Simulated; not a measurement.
# Ionisation energy and size from Gd to Re

How do ionisation energy and radius run along this set of elements? Each needs two runs, the species and its ion; the difference of their energies is the Δ-SCF value.

Program: a radial shooting solver on a logarithmic mesh, Libxc functionals. Level of theory: scalar-relativistic Kohn-Sham, PBE, spin-polarised, spherical densities, finite nucleus; open shells are filled with parallel spins first. These are calculated values, not measurements, unless marked.

### 1 The atom as given

- species: Gd, Tb, Dy, Ho, Er, Tm, Yb, Lu, Hf, Ta, W, Re
- runs: 24, each species and its next ion

### 2 Gd, [Xe] 4f7 5d1 6s2

Input:

```text
Z 64
configuration [Xe] 4f7 5d1 6s2
relativity scalar-relativistic
functional pbe,pbe
spin polarised
nucleus finite rms 5.1569 fm
c 137.035999084
```

### 3 Gd⁺, [Xe] 4f7 5d1 6s1

Input:

```text
Z 64
configuration [Xe] 4f7 5d1 6s1
relativity scalar-relativistic
functional pbe,pbe
spin polarised
nucleus finite rms 5.1569 fm
c 137.035999084
```

### 4 Tb, [Xe] 4f9 6s2

Input:

```text
Z 65
configuration [Xe] 4f9 6s2
relativity scalar-relativistic
functional pbe,pbe
spin polarised
nucleus finite rms 5.06 fm
c 137.035999084
```

### 5 Tb⁺, [Xe] 4f9 6s1

Settings, as their differences from step 4:

```diff
@@ -1,3 +1,3 @@
 Z 65
-configuration [Xe] 4f9 6s2
+configuration [Xe] 4f9 6s1
 relativity scalar-relativistic
```

### 6 Dy, [Xe] 4f10 6s2

Input:

```text
Z 66
configuration [Xe] 4f10 6s2
relativity scalar-relativistic
functional pbe,pbe
spin polarised
nucleus finite rms 5.2218 fm
c 137.035999084
```

### 7 Dy⁺, [Xe] 4f10 6s1

Settings, as their differences from step 6:

```diff
@@ -1,3 +1,3 @@
 Z 66
-configuration [Xe] 4f10 6s2
+configuration [Xe] 4f10 6s1
 relativity scalar-relativistic
```

### 8 Ho, [Xe] 4f11 6s2

Input:

```text
Z 67
configuration [Xe] 4f11 6s2
relativity scalar-relativistic
functional pbe,pbe
spin polarised
nucleus finite rms 5.2022 fm
c 137.035999084
```

### 9 Ho⁺, [Xe] 4f11 6s1

Settings, as their differences from step 8:

```diff
@@ -1,3 +1,3 @@
 Z 67
-configuration [Xe] 4f11 6s2
+configuration [Xe] 4f11 6s1
 relativity scalar-relativistic
```

### 10 Er, [Xe] 4f12 6s2

Input:

```text
Z 68
configuration [Xe] 4f12 6s2
relativity scalar-relativistic
functional pbe,pbe
spin polarised
nucleus finite rms 5.2516 fm
c 137.035999084
```

### 11 Er⁺, [Xe] 4f12 6s1

Settings, as their differences from step 10:

```diff
@@ -1,3 +1,3 @@
 Z 68
-configuration [Xe] 4f12 6s2
+configuration [Xe] 4f12 6s1
 relativity scalar-relativistic
```

### 12 Tm, [Xe] 4f13 6s2

Input:

```text
Z 69
configuration [Xe] 4f13 6s2
relativity scalar-relativistic
functional pbe,pbe
spin polarised
nucleus finite rms 5.2256 fm
c 137.035999084
```

### 13 Tm⁺, [Xe] 4f13 6s1

Settings, as their differences from step 12:

```diff
@@ -1,3 +1,3 @@
 Z 69
-configuration [Xe] 4f13 6s2
+configuration [Xe] 4f13 6s1
 relativity scalar-relativistic
```

### 14 Yb, [Xe] 4f14 6s2

Input:

```text
Z 70
configuration [Xe] 4f14 6s2
relativity scalar-relativistic
functional pbe,pbe
spin polarised
nucleus finite rms 5.3108 fm
c 137.035999084
```

### 15 Yb⁺, [Xe] 4f14 6s1

Settings, as their differences from step 14:

```diff
@@ -1,3 +1,3 @@
 Z 70
-configuration [Xe] 4f14 6s2
+configuration [Xe] 4f14 6s1
 relativity scalar-relativistic
```

### 16 Lu, [Xe] 4f14 5d1 6s2

Input:

```text
Z 71
configuration [Xe] 4f14 5d1 6s2
relativity scalar-relativistic
functional pbe,pbe
spin polarised
nucleus finite rms 5.37 fm
c 137.035999084
```

### 17 Lu⁺, [Xe] 4f14 6s2

Input:

```text
Z 71
configuration [Xe] 4f14 6s2
relativity scalar-relativistic
functional pbe,pbe
spin polarised
nucleus finite rms 5.37 fm
c 137.035999084
```

### 18 Hf, [Xe] 4f14 5d2 6s2

Input:

```text
Z 72
configuration [Xe] 4f14 5d2 6s2
relativity scalar-relativistic
functional pbe,pbe
spin polarised
nucleus finite rms 5.347 fm
c 137.035999084
```

### 19 Hf⁺, [Xe] 4f14 5d1 6s2

Input:

```text
Z 72
configuration [Xe] 4f14 5d1 6s2
relativity scalar-relativistic
functional pbe,pbe
spin polarised
nucleus finite rms 5.347 fm
c 137.035999084
```

### 20 Ta, [Xe] 4f14 5d3 6s2

Input:

```text
Z 73
configuration [Xe] 4f14 5d3 6s2
relativity scalar-relativistic
functional pbe,pbe
spin polarised
nucleus finite rms 5.3507 fm
c 137.035999084
```

### 21 Ta⁺, [Xe] 4f14 5d3 6s1

Input:

```text
Z 73
configuration [Xe] 4f14 5d3 6s1
relativity scalar-relativistic
functional pbe,pbe
spin polarised
nucleus finite rms 5.3507 fm
c 137.035999084
```

### 22 W, [Xe] 4f14 5d4 6s2

Input:

```text
Z 74
configuration [Xe] 4f14 5d4 6s2
relativity scalar-relativistic
functional pbe,pbe
spin polarised
nucleus finite rms 5.3658 fm
c 137.035999084
```

### 23 W⁺, [Xe] 4f14 5d4 6s1

Input:

```text
Z 74
configuration [Xe] 4f14 5d4 6s1
relativity scalar-relativistic
functional pbe,pbe
spin polarised
nucleus finite rms 5.3658 fm
c 137.035999084
```

### 24 Re, [Xe] 4f14 5d5 6s2

Input:

```text
Z 75
configuration [Xe] 4f14 5d5 6s2
relativity scalar-relativistic
functional pbe,pbe
spin polarised
nucleus finite rms 5.3698 fm
c 137.035999084
```

### 25 Re⁺, [Xe] 4f14 5d5 6s1

Input:

```text
Z 75
configuration [Xe] 4f14 5d5 6s1
relativity scalar-relativistic
functional pbe,pbe
spin polarised
nucleus finite rms 5.3698 fm
c 137.035999084
```

Q: Predict the outcome of this session. Wanted: for each run, species; configuration; Δ-SCF; NIST; −ε(HOMO); its level; widest level; its <r>.

As calculated:

| species | configuration | Δ-SCF (eV) | NIST (eV) | −ε(HOMO) (eV) | its level | widest level | its <r> (bohr) |
| --- | --- | --- | --- | --- | --- | --- | --- |
| Gd | [Xe] 4f7 5d1 6s2 | 5.994 | 6.150 (exp.) | 2.955 | 5d | 6s | 4.12 |
| Tb | [Xe] 4f9 6s2 | 5.864 | 5.864 (exp.) | 0.896 | 4f | 6s | 4.22 |
| Dy | [Xe] 4f10 6s2 | 5.967 | 5.939 (exp.) | 1.452 | 4f | 6s | 4.15 |
| Ho | [Xe] 4f11 6s2 | 6.063 | 6.022 (exp.) | 1.930 | 4f | 6s | 4.09 |
| Er | [Xe] 4f12 6s2 | 6.156 | 6.108 (exp.) | 2.345 | 4f | 6s | 4.03 |
| Tm | [Xe] 4f13 6s2 | 6.247 | 6.184 (exp.) | 2.706 | 4f | 6s | 3.98 |
| Yb | [Xe] 4f14 6s2 | 6.336 | 6.254 (exp.) | 3.021 | 4f | 6s | 3.93 |
| Lu | [Xe] 4f14 5d1 6s2 | 5.379 | 5.426 (exp.) | 1.951 | 5d | 6s | 3.68 |
| Hf | [Xe] 4f14 5d2 6s2 | 6.871 | 6.825 (exp.) | 3.095 | 5d | 6s | 3.53 |
| Ta | [Xe] 4f14 5d3 6s2 | 7.374 | 7.550 (exp.) | 4.207 | 5d | 6s | 3.42 |
| W | [Xe] 4f14 5d4 6s2 | 7.530 | 7.864 (exp.) | 4.759 | 6s | 6s | 3.33 |
| Re | [Xe] 4f14 5d5 6s2 | 7.657 | 7.834 (exp.) | 4.806 | 6s | 6s | 3.26 |

What this shows: Reference values: NIST Atomic Spectra Database (exp. measured, semi-emp. semi-empirical, theory a theoretical value adopted there). By these runs, which need not match the measured order, Re holds its electron most tightly (7.657 eV) and Lu least (5.379 eV); the widest outer orbital is the 6s of Tb. The Δ-SCF values miss the measured or semi-empirical entries by -0.6 % in the signed mean; the largest miss is -4.2 % (W). For Gd, Tb, Dy, Ho, Er, Tm, Yb, Lu, Hf, Ta the highest level isn't the widest one, so −ε(HOMO) and <r> belong to different orbitals, and Δ-SCF follows the ion's typed configuration. Open shells are spherical and high-spin; term and fine-structure splittings are not resolved. Spin-orbit splitting is averaged out at the scalar-relativistic level.

**Sources of the measured values.**

NIST Atomic Spectra Database reports: ionisation energy of Gd 6.1498 eV; ionisation energy of Tb 5.8638 ± 0.0006 eV; ionisation energy of Dy 5.93906 eV; ionisation energy of Ho 6.0215 eV; ionisation energy of Er 6.1077 ± 0.001 eV; ionisation energy of Tm 6.1844 eV; ionisation energy of Yb 6.25416 eV; ionisation energy of Lu 5.42587 eV.

Cost: 24 timed runs behind this took 0.35 to 0.86 s of wall time each (median 0.4 s), on one thread (processor not recorded).
